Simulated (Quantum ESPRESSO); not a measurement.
# MoPd (P-6m2) in Quantum ESPRESSO: further runs, part 2 of 2

Quantum ESPRESSO 7.5.

## 3. Single point, LDA, 14.51 Å³/atom

File pw.in:

```
&CONTROL
  calculation = 'scf'
  prefix = 'pwscf'
  outdir = './tmp'
  pseudo_dir = './pseudo'
  tstress = .true.
  disk_io = 'nowf'
/
&SYSTEM
  ibrav = 0
  nat = 2
  ntyp = 2
  ecutwfc = 45
  ecutrho = 360
  nbnd = 22
  occupations = 'smearing'
  smearing = 'fd'
  degauss = 0.00367493
/
&ELECTRONS
  conv_thr = 4d-10
  electron_maxstep = 120
  mixing_beta = 0.5
/
ATOMIC_SPECIES
Pd   106.4200 pd_lda_v1.4.uspp.F.UPF
Mo    95.9500 mo_lda_v1.uspp.F.UPF
CELL_PARAMETERS angstrom
   2.7368617858    0.0000000000    0.0000000000
  -1.3684308929    2.3701918332    0.0000000000
   0.0000000000    0.0000000000    4.4731535988
ATOMIC_POSITIONS crystal
Pd     0.3333333333    0.6666666667    0.0000000000
Mo     0.6666666667    0.3333333333    0.5000000000
K_POINTS automatic
11 11 6 0 0 0
```

Potentials or basis: GBRV 1.5 LDA.

Run with:

```sh
$ OMP_NUM_THREADS=1 mpirun -n 2 pw.x -nk 2 -in pw.in > pw.out
```

pw.out:

```text
This program is part of the open-source Quantum ESPRESSO suite
     for quantum simulation of materials; please cite
[... 13 lines left out ...]
     --------------------
     sticks:   dense  smooth     PW     G-vecs:    dense   smooth      PW
     Sum         661     337    109                22635     8005    1425

     Using Slab Decomposition

     bravais-lattice index     =            0
     lattice parameter (alat)  =       5.1719  a.u.
     unit-cell volume          =     195.8154 (a.u.)^3
     number of atoms/cell      =            2
     number of atomic types    =            2
     number of electrons       =        30.00
     number of Kohn-Sham states=           22
     kinetic-energy cutoff     =      45.0000  Ry
     charge density cutoff     =     360.0000  Ry
     scf convergence threshold =      4.0E-10
     mixing beta               =       0.5000
     number of iterations used =            8  plain     mixing
     Exchange-correlation= SLA  PZ   NOGX NOGC
                           (   1   1   0   0   0   0   0)

     celldm(1)=   5.171919  celldm(2)=   0.000000  celldm(3)=   0.000000
     celldm(4)=   0.000000  celldm(5)=   0.000000  celldm(6)=   0.000000

     crystal axes: (cart. coord. in units of alat)
               a(1) = (   1.000000   0.000000   0.000000 )
               a(2) = (  -0.500000   0.866025   0.000000 )
               a(3) = (   0.000000   0.000000   1.634410 )

     reciprocal axes: (cart. coord. in units 2 pi/alat)
               b(1) = (  1.000000  0.577350 -0.000000 )
               b(2) = (  0.000000  1.154701  0.000000 )
               b(3) = (  0.000000 -0.000000  0.611842 )

     PseudoPot. # 1 for Pd read from file:
     pd_lda_v1.4.uspp.F.UPF
     Pseudo is Ultrasoft + core correction, Zval = 16.0
     Generated by new atomic code, or converted to UPF format
     Using radial grid of  887 points,  6 beta functions with:
                l(1) =   0
                l(2) =   0
                l(3) =   1
                l(4) =   1
                l(5) =   2
                l(6) =   2
     Q(r) pseudized with  8 coefficients,  rinner =    1.130   1.130   1.130
                                                       1.130   1.130

     PseudoPot. # 2 for Mo read from file:
     mo_lda_v1.uspp.F.UPF
     Pseudo is Ultrasoft + core correction, Zval = 14.0
     Generated by new atomic code, or converted to UPF format
     Using radial grid of  889 points,  6 beta functions with:
                l(1) =   0
                l(2) =   0
                l(3) =   1
                l(4) =   1
                l(5) =   2
                l(6) =   2
     Q(r) pseudized with  6 coefficients,  rinner =    1.000   1.000   1.000
                                                       1.000   1.000

     atomic species   valence    mass     pseudopotential
     Pd               16.00   106.42000     Pd( 1.00)
     Mo               14.00    95.95000     Mo( 1.00)

     12 Sym. Ops. (no inversion) found

   Cartesian axes

     site n.     atom                  positions (alat units)
         1        Pd     tau(   1) = (  -0.0000000   0.5773503   0.0000000  )
         2        Mo     tau(   2) = (   0.5000000   0.2886751   0.8172049  )

     number of k points=    64  Fermi-Dirac smearing, width (Ry)=  0.0037
                       cart. coord. in units 2pi/alat
        k(    1) = (   0.0000000   0.0000000   0.0000000), wk =   0.0027548
        k(    2) = (   0.0000000   0.0000000   0.1019736), wk =   0.0055096
        k(    3) = (   0.0000000   0.0000000   0.2039472), wk =   0.0055096
        k(    4) = (   0.0000000   0.0000000  -0.3059208), wk =   0.0027548
        k(    5) = (   0.0000000   0.1049728   0.0000000), wk =   0.0165289
        k(    6) = (   0.0000000   0.1049728   0.1019736), wk =   0.0330579
[... 56 lines left out ...]
        k(   63) = (   0.2727273   0.5773503   0.2039472), wk =   0.0330579
        k(   64) = (   0.2727273   0.5773503  -0.3059208), wk =   0.0165289

     Dense  grid:    22635 G-vectors     FFT dimensions: (  32,  32,  54)

     Smooth grid:     8005 G-vectors     FFT dimensions: (  24,  24,  40)

     Initial potential from superposition of free atoms

     starting charge      29.4991, renormalised to      30.0000

     negative rho (up, down):  7.342E-02 0.000E+00
     Starting wfcs are   25 randomized atomic wfcs

     Self-consistent Calculation

     iteration #  1     ecut=    45.00 Ry     beta= 0.50
     Davidson diagonalization with overlap
     ethr =  1.00E-02,  avg # of iterations =  4.4

     negative rho (up, down):  7.244E-02 0.000E+00

     total energy              =    -334.64031337 Ry
     estimated scf accuracy    <       6.08561170 Ry

     iteration #  2     ecut=    45.00 Ry     beta= 0.50
     Davidson diagonalization with overlap
     ethr =  1.00E-02,  avg # of iterations =  2.9

     negative rho (up, down):  7.558E-02 0.000E+00

     total energy              =    -336.83948935 Ry
     estimated scf accuracy    <      18.94789968 Ry

     iteration #  3     ecut=    45.00 Ry     beta= 0.50
     Davidson diagonalization with overlap
     ethr =  1.00E-02,  avg # of iterations =  2.1

     negative rho (up, down):  7.606E-02 0.000E+00

     total energy              =    -338.17075890 Ry
     estimated scf accuracy    <       1.55919861 Ry

     iteration #  4     ecut=    45.00 Ry     beta= 0.50
     Davidson diagonalization with overlap
     ethr =  5.20E-03,  avg # of iterations =  1.2
[... 64 lines left out ...]
     negative rho (up, down):  7.665E-02 0.000E+00

     total energy              =    -338.29847392 Ry
     estimated scf accuracy    <       0.00000006 Ry

     iteration # 12     ecut=    45.00 Ry     beta= 0.50
     Davidson diagonalization with overlap
     ethr =  6.67E-11,  avg # of iterations =  2.1

     negative rho (up, down):  7.665E-02 0.000E+00

     total energy              =    -338.29847392 Ry
     estimated scf accuracy    <          6.1E-09 Ry

     iteration # 13     ecut=    45.00 Ry     beta= 0.50
     Davidson diagonalization with overlap
     ethr =  2.02E-11,  avg # of iterations =  1.0

     negative rho (up, down):  7.665E-02 0.000E+00

     End of self-consistent calculation

          k = 0.0000 0.0000 0.0000 (  1003 PWs)   bands (ev):

   -39.7059 -29.7098 -29.2343 -29.2343 -13.9296 -13.0461 -13.0461  13.3649
    15.1987  17.7600  17.7600  18.5699  18.8588  18.8588  20.5753  20.5753
    21.9862  23.6495  23.6495  30.5470  35.3398  37.9296

          k = 0.0000 0.0000 0.1020 (  1014 PWs)   bands (ev):

   -39.7065 -29.7072 -29.2343 -29.2343 -13.9385 -13.0463 -13.0463  13.6440
    15.2800  17.7250  17.7250  18.4107  18.8034  18.8034  20.7109  20.7109
    21.1847  23.6535  23.6535  31.6085  35.1048  37.8004

          k = 0.0000 0.0000 0.2039 (  1020 PWs)   bands (ev):

   -39.7076 -29.7019 -29.2343 -29.2343 -13.9562 -13.0466 -13.0466  14.3499
    15.4887  17.6704  17.6704  17.9378  18.6794  18.6794  19.7979  21.0067
    21.0067  23.6311  23.6311  33.6096  34.9478  37.4340

          k = 0.0000 0.0000-0.3059 (  1038 PWs)   bands (ev):

   -39.7083 -29.6993 -29.2343 -29.2343 -13.9651 -13.0468 -13.0468  14.8294
    15.6911  17.4538  17.6501  17.6501  18.6124  18.6124  19.2052  21.1686
    21.1686  23.6010  23.6010  34.5134  34.8689  38.5461

          k = 0.0000 0.1050 0.0000 (  1019 PWs)   bands (ev):

   -39.6888 -29.7059 -29.2614 -29.2409 -13.9147 -13.1595 -13.0715  13.6564
    15.4076  17.5735  17.9408  18.5507  18.7711  18.7821  20.3690  20.8650
    21.2136  23.6476  24.7824  30.5135  35.9840  38.3117
[... 333 lines left out ...]
   -39.4608 -29.6542 -29.4997 -29.4353 -14.1120 -13.8512 -13.7144  15.7804
    16.5711  16.9695  17.3721  17.5244  19.3011  20.2716  21.8225  22.3739
    22.5020  27.1514  28.1132  29.1861  34.7273  34.8677

          k = 0.2727 0.5774 0.1020 (   992 PWs)   bands (ev):

   -39.4607 -29.6546 -29.5002 -29.4356 -14.1106 -13.8508 -13.7123  15.8928
    16.6054  16.8531  17.1468  17.6870  19.3359  20.3742  21.5935  21.9893
    22.7480  27.5527  28.1693  29.5569  33.5561  33.9101

          k = 0.2727 0.5774 0.2039 (  1001 PWs)   bands (ev):

   -39.4604 -29.6555 -29.5010 -29.4360 -14.1080 -13.8497 -13.7082  16.0818
    16.5824  16.8100  16.9391  17.8148  19.3716  20.4903  20.8710  21.7071
    23.2478  27.5563  28.9096  30.6366  32.3339  32.6488

          k = 0.2727 0.5774-0.3059 (  1010 PWs)   bands (ev):

   -39.4603 -29.6559 -29.5015 -29.4362 -14.1067 -13.8492 -13.7061  16.1962
    16.3603  16.9032  17.0404  17.8088  19.4142  20.1071  20.9394  21.5446
    23.5434  27.2783  30.0428  30.6580  32.1540  32.2044

     the Fermi energy is    21.2466 ev

!    total energy              =    -338.29847392 Ry
     estimated scf accuracy    <          9.4E-12 Ry
     smearing contrib. (-TS)   =      -0.00074900 Ry
     internal energy E=F+TS    =    -338.29772492 Ry

     The total energy is F=E-TS. E is the sum of the following terms:
     one-electron contribution =     -57.71843314 Ry
     hartree contribution      =      52.30573835 Ry
     xc contribution           =     -50.42095086 Ry
     ewald contribution        =    -282.46407927 Ry

     convergence has been achieved in  13 iterations

     Computing stress (Cartesian axis) and pressure

     negative rho (up, down):  7.665E-02 0.000E+00
          total   stress  (Ry/bohr**3)                   (kbar)     P=      -13.64
  -0.00008320   0.00000000   0.00000000          -12.24        0.00        0.00
   0.00000000  -0.00008320   0.00000000            0.00      -12.24        0.00
   0.00000000   0.00000000  -0.00011171            0.00        0.00      -16.43

=------------------------------------------------------------------------------=
   JOB DONE.
=------------------------------------------------------------------------------=
```

What came out:

* Free energy: -4602.7852 eV
* Pressure: -1.4 GPa
* Band gap on the k mesh: none (metal or under the smearing width)

## 4. Single point, LDA, 14.82 Å³/atom

Changes to pw.in since step 3:

```diff
@@ -28,5 +28,5 @@
 CELL_PARAMETERS angstrom
-   2.7368617858    0.0000000000    0.0000000000
-  -1.3684308929    2.3701918332    0.0000000000
-   0.0000000000    0.0000000000    4.4731535988
+   2.7561360954    0.0000000000    0.0000000000
+  -1.3780680477    2.3868838749    0.0000000000
+   0.0000000000    0.0000000000    4.5046557184
 ATOMIC_POSITIONS crystal
```

Run with:

```sh
$ OMP_NUM_THREADS=1 mpirun -n 2 pw.x -nk 2 -in pw.in > pw.out
```

Hardware: 2 MPI ranks of Intel Xeon 6975P-C (Granite Rapids), shared host.

Results (log left out):

* Free energy: -4602.7713 eV
* Pressure: -6.7 GPa
* Band gap on the k mesh: none (metal or under the smearing width)

## 5. Single point, LDA, 15.13 Å³/atom

Changes to pw.in since step 4:

```diff
@@ -28,5 +28,5 @@
 CELL_PARAMETERS angstrom
-   2.7561360954    0.0000000000    0.0000000000
-  -1.3780680477    2.3868838749    0.0000000000
-   0.0000000000    0.0000000000    4.5046557184
+   2.7751445312    0.0000000000    0.0000000000
+  -1.3875722656    2.4033456632    0.0000000000
+   0.0000000000    0.0000000000    4.5357232913
 ATOMIC_POSITIONS crystal
```

Run with:

```sh
$ OMP_NUM_THREADS=1 mpirun -n 2 pw.x -nk 2 -in pw.in > pw.out
```

The run converged. Its results:

| Property | Result |
| --- | --- |
| Free energy | -4602.7380 eV |
| Pressure | -11.4 GPa |
| Band gap on the k mesh | none (metal or under the smearing width) |

## 6. Single point, LDA, 15.43 Å³/atom

Changes to pw.in since step 5:

```diff
@@ -28,5 +28,5 @@
 CELL_PARAMETERS angstrom
-   2.7751445312    0.0000000000    0.0000000000
-  -1.3875722656    2.4033456632    0.0000000000
-   0.0000000000    0.0000000000    4.5357232913
+   2.7938960766    0.0000000000    0.0000000000
+  -1.3969480383    2.4195849779    0.0000000000
+   0.0000000000    0.0000000000    4.5663710000
 ATOMIC_POSITIONS crystal
```

Potentials or basis: GBRV 1.5 LDA.

Run with:

```sh
$ OMP_NUM_THREADS=1 mpirun -n 2 pw.x -nk 2 -in pw.in > pw.out
```

It converged, with:

```yaml
Free_energy: -4602.6876 eV
Pressure: -15.6 GPa
Band_gap_on_the_k_mesh: none (metal or under the smearing width)
```

## 7. Single point, LDA, 15.74 Å³/atom

Changes to pw.in since step 6:

```diff
@@ -28,5 +28,5 @@
 CELL_PARAMETERS angstrom
-   2.7938960766    0.0000000000    0.0000000000
-  -1.3969480383    2.4195849779    0.0000000000
-   0.0000000000    0.0000000000    4.5663710000
+   2.8123992389    0.0000000000    0.0000000000
+  -1.4061996194    2.4356091865    0.0000000000
+   0.0000000000    0.0000000000    4.5966127489
 ATOMIC_POSITIONS crystal
```

Run with:

```sh
$ OMP_NUM_THREADS=1 mpirun -n 2 pw.x -nk 2 -in pw.in > pw.out
```

It converged, with:

- Free energy: -4602.6221 eV
- Pressure: -19.3 GPa
- Band gap on the k mesh: none (metal or under the smearing width)

## 8. Single point, LDA, 16.05 Å³/atom

Changes to pw.in since step 7:

```diff
@@ -28,5 +28,5 @@
 CELL_PARAMETERS angstrom
-   2.8123992389    0.0000000000    0.0000000000
-  -1.4061996194    2.4356091865    0.0000000000
-   0.0000000000    0.0000000000    4.5966127489
+   2.8306620833    0.0000000000    0.0000000000
+  -1.4153310417    2.4514252737    0.0000000000
+   0.0000000000    0.0000000000    4.6264617200
 ATOMIC_POSITIONS crystal
```

Run with:

```sh
$ OMP_NUM_THREADS=1 mpirun -n 2 pw.x -nk 2 -in pw.in > pw.out
```

The run converged. Its results:

* Free energy: -4602.5433 eV
* Pressure: -22.5 GPa
* Band gap on the k mesh: none (metal or under the smearing width)

## 9. Single point, LDA, 16.36 Å³/atom

Changes to pw.in since step 8:

```diff
@@ -28,5 +28,5 @@
 CELL_PARAMETERS angstrom
-   2.8306620833    0.0000000000    0.0000000000
-  -1.4153310417    2.4514252737    0.0000000000
-   0.0000000000    0.0000000000    4.6264617200
+   2.8486922642    0.0000000000    0.0000000000
+  -1.4243461321    2.4670398684    0.0000000000
+   0.0000000000    0.0000000000    4.6559304235
 ATOMIC_POSITIONS crystal
```

Potentials or basis: GBRV 1.5 LDA.

Run with:

```sh
$ OMP_NUM_THREADS=1 mpirun -n 2 pw.x -nk 2 -in pw.in > pw.out
```

The run converged. Its results:

* Free energy: -4602.4528 eV
* Pressure: -25.3 GPa
* Band gap on the k mesh: none (metal or under the smearing width)

## 10. Equation of state, LDA

This step only gathers the single runs of the series.

Results:

```yaml
Equilibrium_volume: "14.46 Å³/atom (rough: see the caveat)"
Bulk_modulus_at_fixed_shape_and_positions: 271 GPa (rough)
```

Energy against volume, from the lowest point:
| volume (Å³/atom) | energy (meV/atom) |
| --- | --- |
| 14.508 | 0.00 |
| 14.817 | 6.98 |
| 15.126 | 23.59 |
| 15.434 | 48.80 |
| 15.743 | 81.54 |
| 16.052 | 120.95 |
| 16.361 | 166.22 |

Caveat: the minimum lies near or beyond the end of the volumes run; the cell was scaled at fixed shape and fractional positions, which overstates the stiffness of a crystal with free parameters, most of all of layers and chains.

## 11. For comparison

An earlier run on the cell as given: functional PBEsol; potentials or basis GBRV 1.5 PBEsol; cutoff 612 eV; density cutoff 4898 eV; k mesh 11 × 11 × 6; occupations fermi-dirac, width 0.05 eV; no spin polarisation.

- Pressure: -10.7 GPa
- Band gap on the k mesh: none (metal or under the smearing width)

## 12. Summary

```tsv
task	level	potentials or basis	form of the LDA correlation	gap on the mesh (eV)	pressure (GPa)
band structure	PBEsol	GBRV 1.5 PBEsol	-	none	-10.7
equation of state	LDA	GBRV 1.5 LDA	PZ81	-	-
single point	PBEsol	GBRV 1.5 PBEsol	-	none	-10.7
```

Alike in all rows: no spin polarisation; cell as given; k mesh 11 × 11 × 6; cutoff (eV) 612; smearing fermi-dirac 0.05 eV.

Caveats: the minimum lies near or beyond the end of the volumes run (some runs); the cell was scaled at fixed shape and fractional positions, which overstates the stiffness of a crystal with free parameters, most of all of layers and chains (some runs).

Absolute energies hang on the potentials; compare differences alone.
